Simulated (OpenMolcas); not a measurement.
# Pm²⁺ among point charges: CASSCF levels and susceptibility

How does a field of 8 point charges split the states of Pm²⁺, and what χT follows?

Program: OpenMolcas 26.06. Level of theory: state-averaged CASSCF, spin-orbit coupling by RASSI with atomic mean-field integrals. These are calculated values, not measurements, unless marked.

1 further run of the same task is left out (it didn't finish).

## (1) The system

```
Species                           : Pm²⁺ (promethium, Z = 61, 59 electrons)
Basis                             : ANO-RCC-VTZP [8s7p5d3f2g1h], 104 functions
Scalar Hamiltonian                : DKH2, point nucleus
Inactive shells                   : 1s 2s 2p 3s 3p 3d 4s 4p 4d 5s 5p
Active space                      : 5 electrons in 7 orbitals (4f)
Some configurations of this space : 4f⁵
Orbitals                          : optimised for the highest spin of each parity, averaged over all roots
```

Outer shells as boxes (Hund's rule):

4f5
```
4f [↑ ][↑ ][↑ ][↑ ][↑ ][  ][  ]
```

The active orbitals were held to one l.

The work runs as a chain of OpenMolcas steps in one folder; each step below is one input file. Labels, J, g values, rates, χT and fits are worked out afterwards by a script from the matrices that RASSI stores.

## (2) One- and two-electron integrals

Contents of a.inp:

```
&GATEWAY
Coord
1

Pm 0.0 0.0 0.0
Basis=ANO-RCC-VTZP
Group=NoSym
NoMove
AngMom=0.0 0.0 0.0
AMFI
XField
8 Angstrom 0
1.901385 0.787579 1.471514 -1.000000
-0.787579 1.901385 1.471514 -1.000000
-1.901385 -0.787579 1.471514 -1.000000
0.787579 -1.901385 1.471514 -1.000000
1.901385 -0.787579 -1.471514 -1.000000
0.787579 1.901385 -1.471514 -1.000000
-1.901385 0.787579 -1.471514 -1.000000
-0.787579 -1.901385 -1.471514 -1.000000
&SEWARD
```

Launch:

```sh
$ OMP_NUM_THREADS=1 MOLCAS_MEM=2252 MOLCAS_PROJECT=a pymolcas a.inp > a.log
```

What it wrote:

```text
Basis set label: PM.ANO-RCC...8S7P5D3F2G1H.

      Electronic valence basis set:
      ------------------
      Associated Effective Charge  61.000000 au
      Associated Actual Charge     61.000000 au
      Nuclear Model: Point charge

      Shell  nPrim  nBasis  Cartesian Spherical Contaminant
         s      25       8        X
         p      22       7        X
         d      15       5                 X
         f      11       3                 X
         g       4       2                 X
         h       2       1                 X
                  Relativistic Douglas-Kroll-Hess integrals:
                    - DKH order of Hamiltonian: 2
                    - DKH order of Properties : 0
                  Atomic mean-field integrals
```

## (3) CASSCF: sextets, 21 roots

Contents of a.inp:

```
&RASSCF
FileOrb=start.orb
Symmetry=1
Spin=6
nActEl=5 0 0
Inactive=27
Ras2=7
CIRoot=21 21 1
SDav=21
CIMx=300
Iter=120 100
PrWF=0.3
OrbListing=Nothing
MaxOrb=0
SupSym
1
21 28 29 30 31 32 33 34 62 63 64 65 66 67 68 69 70 71 72 73 74 75
>>> COPY $Project.JobIph JOB001
```

start.orb holds the contracted functions of the basis, ordered by shell, or the orbitals of the step before.

What it wrote:

```text
Wave function specifications:
      -----------------------------

      Number of closed shell electrons          54
      Number of electrons in active shells       5
      Max number of holes in RAS1 space          0
      Max nr of electrons in RAS3 space          0
      Number of inactive orbitals               27
      Number of active orbitals                  7
      Number of secondary orbitals              70
      Spin quantum number                      2.5
      State symmetry                             1
Orbital specifications:
      -----------------------

      Symmetry species                           1
                                                 a
      Frozen orbitals                            0
      Inactive orbitals                         27
      Active orbitals                            7
      RAS1 orbitals                              0
      RAS2 orbitals                              7
      RAS3 orbitals                              0
      Secondary orbitals                        70
      Deleted orbitals                           0
      Number of basis functions                104
      Number of CSFs                            21
      Number of root(s) required                21
      Iter CI   SX   CI       RASSCF       Energy    max ROT     max BLB   max BLB  Level Ln srch  Step   QN
          iter iter root      energy       change     param      element    value   shift minimum  type update
 Nr of preliminary CI iterations:   1
      Total energies have been shifted. Add               -10000.00 au
        1   1   14    0   -14.94844564    0.00E+00   4.32E-02   24  35 1  4.95E-02*  0.00   0.00    SX    NO
        2   1   13    0   -14.94832504    1.21E-04* -4.81E-02   27  43 1 -3.13E-02*  0.00   0.00    SX    NO
        3   1   15    0   -14.94514057    3.18E-03*  7.22E-02   24  37 1 -4.64E-02*  0.00   0.00    SX    NO
        4   1   13    0   -14.93240031    1.27E-02* -9.27E-02   24  37 1  7.24E-02*  0.00   0.00    SX    NO
        5   1   16    0   -14.92513760    7.26E-03*  6.08E-02   24  37 1 -9.62E-02*  0.00   0.45    SX   YES
        6   1   13    0   -14.95144452   -2.63E-02* -9.83E-03   34  68 1  1.16E-02*  0.00   0.85    QN   YES
        7   1   11    0   -14.95247307   -1.03E-03* -3.52E-03   21  49 1  5.07E-03*  0.00   1.28    QN   YES
        8   1   11    0   -14.95256685   -9.38E-05* -5.72E-04   15  37 1  1.33E-03*  0.00   0.87    QN   YES
        9   1    8    0   -14.95256996   -3.12E-06*  1.28E-04   34  75 1 -8.65E-05   0.00   0.95    QN   YES
       10   1    8    0   -14.95257000   -3.85E-08*  4.30E-05   33  74 1 -4.46E-05   0.00   0.75    QN   YES
       11   1    5    0   -14.95257001   -6.76E-09  -3.90E-06   15  37 1  5.77E-06   0.00   0.95    QN   YES
      Convergence after 11 iterations
       12   1    5    0   -14.95257001   -4.55E-11  -3.90E-06   30  71 1 -6.98E-07   0.00   0.95    QN   YES
      Natural orbitals and occupation numbers for root  1
      sym 1:   0.972748   0.972748   0.433217   1.000000   0.433217   0.594034   0.594034
      Natural orbitals and occupation numbers for root  2
      sym 1:   0.975946   0.614312   0.409742   0.975946   0.614312   0.409742   1.000000
      Natural orbitals and occupation numbers for root  3
      sym 1:   1.000000   0.975946   0.409742   0.975946   0.614312   0.409742   0.614312
::    RASSCF root number  1 Total energy: -10014.98050563
::    RASSCF root number  2 Total energy: -10014.98032751
::    RASSCF root number  3 Total energy: -10014.98032751
::    RASSCF root number  4 Total energy: -10014.98023124
::    RASSCF root number  5 Total energy: -10014.98023124
::    RASSCF root number  6 Total energy: -10014.97987779
::    RASSCF root number  7 Total energy: -10014.97987779
::    RASSCF root number  8 Total energy: -10014.97928485
::    RASSCF root number  9 Total energy: -10014.97928485
::    RASSCF root number 10 Total energy: -10014.97894517
::    RASSCF root number 11 Total energy: -10014.97894517
::    RASSCF root number 12 Total energy: -10014.95275688
::    RASSCF root number 13 Total energy: -10014.95275343
::    RASSCF root number 14 Total energy: -10014.95275343
::    RASSCF root number 15 Total energy: -10014.95260588
::    RASSCF root number 16 Total energy: -10014.95260588
::    RASSCF root number 17 Total energy: -10014.95219115
::    RASSCF root number 18 Total energy: -10014.95219115
::    RASSCF root number 19 Total energy: -10014.85288909
::    RASSCF root number 20 Total energy: -10014.85288909
::    RASSCF root number 21 Total energy: -10014.85249549
```

## (4) CASSCF: quartets, 162 roots

Contents of a.inp:

```
&RASSCF
FileOrb=start.orb
Symmetry=1
Spin=4
nActEl=5 0 0
Inactive=27
Ras2=7
CIRoot=162 162 1
SDav=224
CIMx=300
Iter=120 100
PrWF=0.3
OrbListing=Nothing
MaxOrb=0
CIOnly
SupSym
1
21 28 29 30 31 32 33 34 62 63 64 65 66 67 68 69 70 71 72 73 74 75
>>> COPY $Project.JobIph JOB002
```

Launch:

```sh
$ OMP_NUM_THREADS=1 MOLCAS_MEM=2252 MOLCAS_PROJECT=a pymolcas a.inp > a.log
```

What it wrote:

```text
Wave function specifications:
      -----------------------------

      Number of closed shell electrons          54
      Number of electrons in active shells       5
      Max number of holes in RAS1 space          0
      Max nr of electrons in RAS3 space          0
      Number of inactive orbitals               27
      Number of active orbitals                  7
      Number of secondary orbitals              70
      Spin quantum number                      1.5
      State symmetry                             1
Orbital specifications:
      -----------------------

      Symmetry species                           1
                                                 a
      Frozen orbitals                            0
      Inactive orbitals                         27
      Active orbitals                            7
      RAS1 orbitals                              0
      RAS2 orbitals                              7
      RAS3 orbitals                              0
      Secondary orbitals                        70
      Deleted orbitals                           0
      Number of basis functions                104
      Number of CSFs                           224
      Number of root(s) required               162
      Iter CI   SX   CI       RASSCF       Energy    max ROT     max BLB   max BLB  Level Ln srch  Step   QN
          iter iter root      energy       change     param      element    value   shift minimum  type update
 Nr of preliminary CI iterations:   1
        1   1    0    0-10014.84275811    0.00E+00   0.00E+00   33  67 1 -1.02E-02*  0.00   0.00    SX    NO
      Natural orbitals and occupation numbers for root  1
      sym 1:   0.888150   0.677061   0.549342   0.677061   0.770894   0.549342   0.888150
      Natural orbitals and occupation numbers for root  2
      sym 1:   0.900029   0.535985   0.701430   0.749665   0.901473   0.499675   0.711743
      Natural orbitals and occupation numbers for root  3
      sym 1:   0.901473   0.535985   0.701430   0.749665   0.711743   0.499675   0.900029
::    RASSCF root number  1 Total energy: -10014.89059768
::    RASSCF root number  2 Total energy: -10014.89054485
::    RASSCF root number  3 Total energy: -10014.89054485
::    RASSCF root number  4 Total energy: -10014.89047784
::    RASSCF root number  5 Total energy: -10014.89047784
::    RASSCF root number  6 Total energy: -10014.89025631
::    RASSCF root number  7 Total energy: -10014.89025631
::    RASSCF root number  8 Total energy: -10014.88990322
::    RASSCF root number  9 Total energy: -10014.88990322
::    RASSCF root number 10 Total energy: -10014.88958674
::    RASSCF root number 11 Total energy: -10014.88958674
::    RASSCF root number 12 Total energy: -10014.88950003
::    RASSCF root number 13 Total energy: -10014.88950003
::    RASSCF root number 14 Total energy: -10014.88947234
::    RASSCF root number 15 Total energy: -10014.88944436
::    RASSCF root number 16 Total energy: -10014.88944436
::    RASSCF root number 17 Total energy: -10014.88911318
::    RASSCF root number 18 Total energy: -10014.88911318
::    RASSCF root number 19 Total energy: -10014.88905561
::    RASSCF root number 20 Total energy: -10014.88896199
::    RASSCF root number 21 Total energy: -10014.88896199
::    RASSCF root number 22 Total energy: -10014.88883857
::    RASSCF root number 23 Total energy: -10014.88883857
::    RASSCF root number 24 Total energy: -10014.88877378
::    RASSCF root number 25 Total energy: -10014.88877378
::    RASSCF root number 26 Total energy: -10014.88848872
::    RASSCF root number 27 Total energy: -10014.88848872
::    RASSCF root number 28 Total energy: -10014.88834724
::    RASSCF root number 29 Total energy: -10014.88834724
::    RASSCF root number 30 Total energy: -10014.88822649
```

CIOnly: the orbitals of an earlier block are kept, and only the CI is solved.

## (5) Reference wave functions, doublets, 162 roots

Contents of a.inp:

```
&RASSCF
FileOrb=start.orb
Symmetry=1
Spin=2
nActEl=5 0 0
Inactive=27
Ras2=7
CIRoot=162 162 1
SDav=490
CIMx=300
Iter=120 100
PrWF=0.3
OrbListing=Nothing
MaxOrb=0
CIOnly
SupSym
1
21 28 29 30 31 32 33 34 62 63 64 65 66 67 68 69 70 71 72 73 74 75
>>> COPY $Project.JobIph JOB003
```

Launch:

```sh
$ OMP_NUM_THREADS=1 MOLCAS_MEM=2252 MOLCAS_PROJECT=a pymolcas a.inp > a.log
```

What it wrote:

```text
Wave function specifications:
      -----------------------------

      Number of closed shell electrons          54
      Number of electrons in active shells       5
      Max number of holes in RAS1 space          0
      Max nr of electrons in RAS3 space          0
      Number of inactive orbitals               27
      Number of active orbitals                  7
      Number of secondary orbitals              70
      Spin quantum number                      0.5
      State symmetry                             1
Orbital specifications:
      -----------------------

      Symmetry species                           1
                                                 a
      Frozen orbitals                            0
      Inactive orbitals                         27
      Active orbitals                            7
      RAS1 orbitals                              0
      RAS2 orbitals                              7
      RAS3 orbitals                              0
      Secondary orbitals                        70
      Deleted orbitals                           0
      Number of basis functions                104
      Number of CSFs                           490
      Number of root(s) required               162
      Iter CI   SX   CI       RASSCF       Energy    max ROT     max BLB   max BLB  Level Ln srch  Step   QN
          iter iter root      energy       change     param      element    value   shift minimum  type update
 Nr of preliminary CI iterations:   1
        1   1    0    0-10014.81551457    0.00E+00   0.00E+00   33  67 1 -1.28E-02*  0.00   0.00    SX    NO
      Natural orbitals and occupation numbers for root  1
      sym 1:   0.786681   0.551410   0.608884   1.106052   0.608884   0.551409   0.786681
      Natural orbitals and occupation numbers for root  2
      sym 1:   0.786681   0.551410   0.608884   1.106052   0.608884   0.551409   0.786681
      Natural orbitals and occupation numbers for root  3
      sym 1:   0.803789   0.485651   0.905981   0.609158   0.905981   0.485651   0.803789
::    RASSCF root number  1 Total energy: -10014.84559190
::    RASSCF root number  2 Total energy: -10014.84559190
::    RASSCF root number  3 Total energy: -10014.84555984
::    RASSCF root number  4 Total energy: -10014.84546009
::    RASSCF root number  5 Total energy: -10014.84546009
::    RASSCF root number  6 Total energy: -10014.84518253
::    RASSCF root number  7 Total energy: -10014.84518253
::    RASSCF root number  8 Total energy: -10014.84486719
::    RASSCF root number  9 Total energy: -10014.84486719
::    RASSCF root number 10 Total energy: -10014.84480351
::    RASSCF root number 11 Total energy: -10014.84480351
::    RASSCF root number 12 Total energy: -10014.84445660
::    RASSCF root number 13 Total energy: -10014.84445660
::    RASSCF root number 14 Total energy: -10014.84441893
::    RASSCF root number 15 Total energy: -10014.84441893
::    RASSCF root number 16 Total energy: -10014.84429271
::    RASSCF root number 17 Total energy: -10014.84429271
::    RASSCF root number 18 Total energy: -10014.83964780
::    RASSCF root number 19 Total energy: -10014.83960577
::    RASSCF root number 20 Total energy: -10014.83960577
::    RASSCF root number 21 Total energy: -10014.83948753
::    RASSCF root number 22 Total energy: -10014.83948753
::    RASSCF root number 23 Total energy: -10014.83906975
::    RASSCF root number 24 Total energy: -10014.83906975
::    RASSCF root number 25 Total energy: -10014.83855963
::    RASSCF root number 26 Total energy: -10014.83855963
::    RASSCF root number 27 Total energy: -10014.83855777
::    RASSCF root number 28 Total energy: -10014.83855777
::    RASSCF root number 29 Total energy: -10014.83816074
::    RASSCF root number 30 Total energy: -10014.83816074
```

CIOnly: the orbitals of an earlier block are kept, and only the CI is solved.

(Part 1 of 2 ends here.)

Cost: the OpenMolcas run behind this took 1.7 min on one thread (processor not recorded).
